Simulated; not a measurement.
# GaCo: a trial structure relaxed, part 2 of 2

Aim: relax GaCo from this start, structure listed in a database for this formula (Pm-3m, No. 221), and see where it ends.

DFT PBE, scalar-relativistic, plane waves, PAW. The steps go on from the part before.

## Step 4: Full relaxation

Input file input.yaml:

```yaml
crystal:
  lattice:
    - [2.879909645, 0.0, 0.0]
    - [0.0, 2.879909645, 0.0]
    - [0.0, 0.0, 2.879909645]
  atoms:
    - { symbol: Ga, position: [0.5, 0.5, 0.5] }
    - { symbol: Co, position: [0.0, 0.0, 0.0] }
basis:
  ecutwfc: 420
kpoints:
  mp_grid: { grid: [20, 20, 20] }
hamiltonian:
  xc: pbe
scf:
  occupations: { method: gaussian, width: 0.1 }
output:
  forces: true
  stress: true
  eigenvalues: true
relax:
  adjacent_minimum: "off"
  f_tol: 0.01
  max_steps: 80
  cell: { stress_tol: 0.05 }
```

Launch:

```
dft run input.yaml --threads 1 --pin off --max-ram 2560MiB --backend cpu --events-out ev --progress --plain --runs-dir out
```

The program printed, cut to the lines that bear on the results:

```text
Warning: RAYON_NUM_THREADS=1 ignored (pool sized by the plan → 1); use --threads N
[...]
Pseudopotentials: kind: paw
Pseudopotential: Ga, paw, valence charge 13, recommended cutoff 420 eV (normal), Ga.paw
Pseudopotential: Co, paw, valence charge 17, recommended cutoff 420 eV (normal), Co.paw
Functional definition: PBE
[...]
Crystal: 2 atoms, lattice volume = 23.886 Å³
Basis set: ecut = 420 eV, 461 PW (Γ), exchange–correlation on 40×40×40 points (8 copies of the dense FFT grid, shifted against one another)
Bands: 19, of which v1, the nominal top of the filled ones, is band 15 counted from 1 (14 counted from 0)
Symmetry: 48 space group operations
Space group: Pm-3m (ITA 221), of the structure as read, at distance tolerance 2.9e-5 Å
k-points: 286 of 8000
[...]
SCF iter   1: F=—  HF=-8909.685045 eV  |F-HF|=—  |Δ(HF+E_count)|=         —  Δρ=2.88e-3  dr2=1.01e-3  ethr=1.77e-3  ⟨swp⟩=5.2  Hψ=22107  notcnv=0
[...]
--- Stress (GPa, compression-positive) ---
        0.000314       0.000000      -0.000000
       -0.000000       0.000314       0.000000
       -0.000000       0.000000       0.000314
  P = ⅓ Tr σ = 0.0003 GPa (0.003 kbar)
--- Band table (eV; the first three rows and the last of 286) ---
  k-point 0: bands = ["-77.8237", "-41.1322", "-41.1322", "-41.1322", "1.6861", "1.6861", "2.0309", "2.0309", "2.0309", "4.7591", "14.2975", "14.2975", "16.1132", "16.1132", "16.1132", "21.9986", "21.9986", "21.9986", "27.7954"]
[...]
--- Relaxed structure (3 steps of the walk, 3 accepted, 1 SCFs on fresh bases) ---
  F+E_penalty+E_count = -8909.68515422 eV   max|allowed force component| = 2.958e-30 eV/Å   (the final SCF, on the basis selected at the relaxed cell)
  cell:  # Å, volume = 23.9245 Å³
    - [2.881469751393498, 9.313833573015257e-36, -6.018531076210112e-36]
    - [9.313833573015257e-36, 2.881469751393498, 0.0]
    - [-2.0061770254033706e-36, 0.0, 2.881469751393498]
  atoms:
    - { symbol: Ga, position: [0.5, 0.5, 0.5] }
    - { symbol: Co, position: [-2.7864443995468835e-36, 2.6105909139216967e-37, 2.6122916245957945e-37] }
```

Wall time 31 s (1 thread of Arm Neoverse V1, shared host); peak memory 0.42 GiB.

Step by step:

| step | energy from step 1 (eV/cell) | largest force component (eV/Å) | pressure (GPa) | volume (Å³) |
| --- | --- | --- | --- | --- |
| 1 | 0.0000 | 0.0000 | 0.29 | 23.89 |
| 2 | 0.0000 | 0.0000 | 0.10 | 23.91 |
| 3 | 0.0000 | 0.0000 | 0.00 | 23.92 |
| 4 | 0.0000 | 0.0000 | 0.00 | 23.92 |

Step 1 is the start. Step 4 repeats the geometry before it on a plane-wave basis chosen anew for that cell, so its energy need not be comparable with the rows above.

|  | before | after | change |
| --- | --- | --- | --- |
| a (Å) | 2.880 | 2.881 | +0.1 % |
| b (Å) | 2.880 | 2.881 | +0.1 % |
| c (Å) | 2.880 | 2.881 | +0.1 % |
| volume (Å³/atom) | 11.94 | 11.96 | +0.2 % |
| shortest distance (Å) | 2.494 | 2.495 | +0.1 % |
| space group (0.01 Å) | Pm-3m | Pm-3m | same |

The run keeps the 48 symmetry operations of the start, so it could not have lowered the symmetry.

## Step 5: The same system, input altered

Input file input.yaml:

```yaml
crystal:
  lattice:
    - [2.8814697514, 0.0, 0.0]
    - [0.0, 2.8814697514, 0.0]
    - [0.0, 0.0, 2.8814697514]
  atoms:
    - { symbol: Ga, position: [0.5, 0.5, 0.5] }
    - { symbol: Co, position: [0.0, 0.0, 0.0] }
basis:
  ecutwfc: 420
kpoints:
  mp_grid: { grid: [20, 20, 20] }
hamiltonian:
  xc: pbe
scf:
  occupations: { method: gaussian, width: 0.1 }
  convergence: { dr2_threshold: 0.0001 }
output:
  forces: true
  eigenvalues: true
  stress: true
```

Launch:

```
dft run input.yaml --threads 1 --pin off --max-ram 2560MiB --backend cpu --events-out ev --progress --plain --runs-dir out
```

The program printed, cut to the lines that bear on the results:

```text
Warning: scf.convergence.dr2_threshold = 1e-4 eV is looser than this run's default, which is 1e-7 eV or tighter. The error in the forces grows as the threshold's square root, so leave the key out unless less accurate forces are enough
Warning: output.stress: scf.convergence.dr2_threshold = 1e-4 eV is looser than the 2e-10 eV advised for a printed stress (1e-10 eV for each atom of the cell: 2). What an SCF threshold leaves in a stress goes as its square root, and in the free energy as the threshold itself, and one [...]
Warning: RAYON_NUM_THREADS=1 ignored (pool sized by the plan → 1); use --threads N
[...]
Pseudopotentials: kind: paw
Pseudopotential: Ga, paw, valence charge 13, recommended cutoff 420 eV (normal), Ga.paw
Pseudopotential: Co, paw, valence charge 17, recommended cutoff 420 eV (normal), Co.paw
Functional definition: PBE
[...]
Crystal: 2 atoms, lattice volume = 23.924 Å³
Basis set: ecut = 420 eV, 461 PW (Γ), exchange–correlation on 40×40×40 points (8 copies of the dense FFT grid, shifted against one another)
Bands: 19, of which v1, the nominal top of the filled ones, is band 15 counted from 1 (14 counted from 0)
Symmetry: 48 space group operations
Space group: Pm-3m (ITA 221), of the structure as read, at distance tolerance 2.9e-5 Å
k-points: 286 of 8000
[...]
SCF iter   1: F=—  HF=-8909.685074 eV  |F-HF|=—  |Δ(HF+E_count)|=         —  Δρ=2.84e-3  dr2=9.86e-4  ethr=1.77e-3  ⟨swp⟩=5.2  Hψ=22106  notcnv=0
[...]
SCF iter   6: F=-8909.685154 eV  HF=-8909.685154 eV  |F-HF|=7.62e-10  |Δ(HF+E_count)|=   3.46e-8  Δρ=4.32e-6  dr2=1.75e-9  ethr=1.51e-10  ⟨swp⟩=1.2  Hψ=14466  notcnv=0
[...]
SCF converged after 6 iterations
Free energy (F): -8909.685154 eV
[...]
E sigma→0 (E₀):  -8909.681945 eV
Entropy (-TS):   -0.006418 eV (-3.209 meV/atom)
Fermi energy:    16.858525 eV
[...]
--- Forces (eV/Å), atoms counted from 1 ---
  atom   1  Ga     0.00000000    -0.00000000     0.00000000
  atom   2  Co     0.00000000    -0.00000000     0.00000000
[...]
--- Stress (GPa, compression-positive) ---
        0.000315      -0.000000       0.000000
        0.000000       0.000315       0.000000
        0.000000       0.000000       0.000315
  P = ⅓ Tr σ = 0.0003 GPa (0.003 kbar)
--- Band table (eV; the first three rows and the last of 286) ---
  k-point 0: bands = ["-77.8237", "-41.1321", "-41.1321", "-41.1321", "1.6861", "1.6861", "2.0309", "2.0309", "2.0309", "4.7591", "14.2975", "14.2975", "16.1133", "16.1133", "16.1133", "21.9986", "21.9986", "21.9986", "27.7954"]
[...]
```

Run time: 6.5 s. Hardware: 1 thread of Arm Neoverse V1, shared host; peak memory 0.39 GiB.

## Step 6: A look at that input

This run ends as converged, with warnings (force scf threshold loose, stress scf threshold loose). Its log warns: «scf.convergence.dr2_threshold = 1e-4 eV is looser than this run's default, which is 1e-7 eV or tighter. The error in the forces grows as the threshold's square root ...»

The threshold asked is loose, but the program put off the close and ended at dr2 = 1.7e-9, so little accuracy was lost here.

To undo it: delete scf.convergence.dr2_threshold (the default then holds).

| run | ending | energy change | pressure (GPa) | gap (eV) | force (eV/Å) | cycles | time |
| --- | --- | --- | --- | --- | --- | --- | --- |
| step 4 | converged | 0 | 0.0 | 0.00 | 0.00 | - | 31 s |
| altered | converged | 0.0 meV/atom | 0.0 | 0.00 | 0.00 | 6 | 6.5 s |

With the changed convergence setting the energy agrees within 0.5 meV/atom.

## Step 7: Results

The summary covers parts 1 to 2. Changes of volume or cell count from the first structure of part 1.

Formation energies count from the elements, computed with the same settings in runs not shown here.

| quantity | value |
| --- | --- |
| cell | a = 2.881 Å, b = 2.881 Å, c = 2.881 Å, α = 90.00°, β = 90.00°, γ = 90.00° |
| space group | Pm-3m (No. 221) |
| volume | 11.96 Å³/atom |
| gap on the mesh | none (metal) |
| formation energy from the elements | -0.255 eV/atom |

The space group stayed Pm-3m, and from the first guess the volume went from 11.54 to 11.96 Å³/atom. With -0.25 eV/atom it lies under the elements, which doesn't yet make it stable against other compounds of them. Some metallic runs here have no spin polarisation while others do, so their energies compare only roughly.
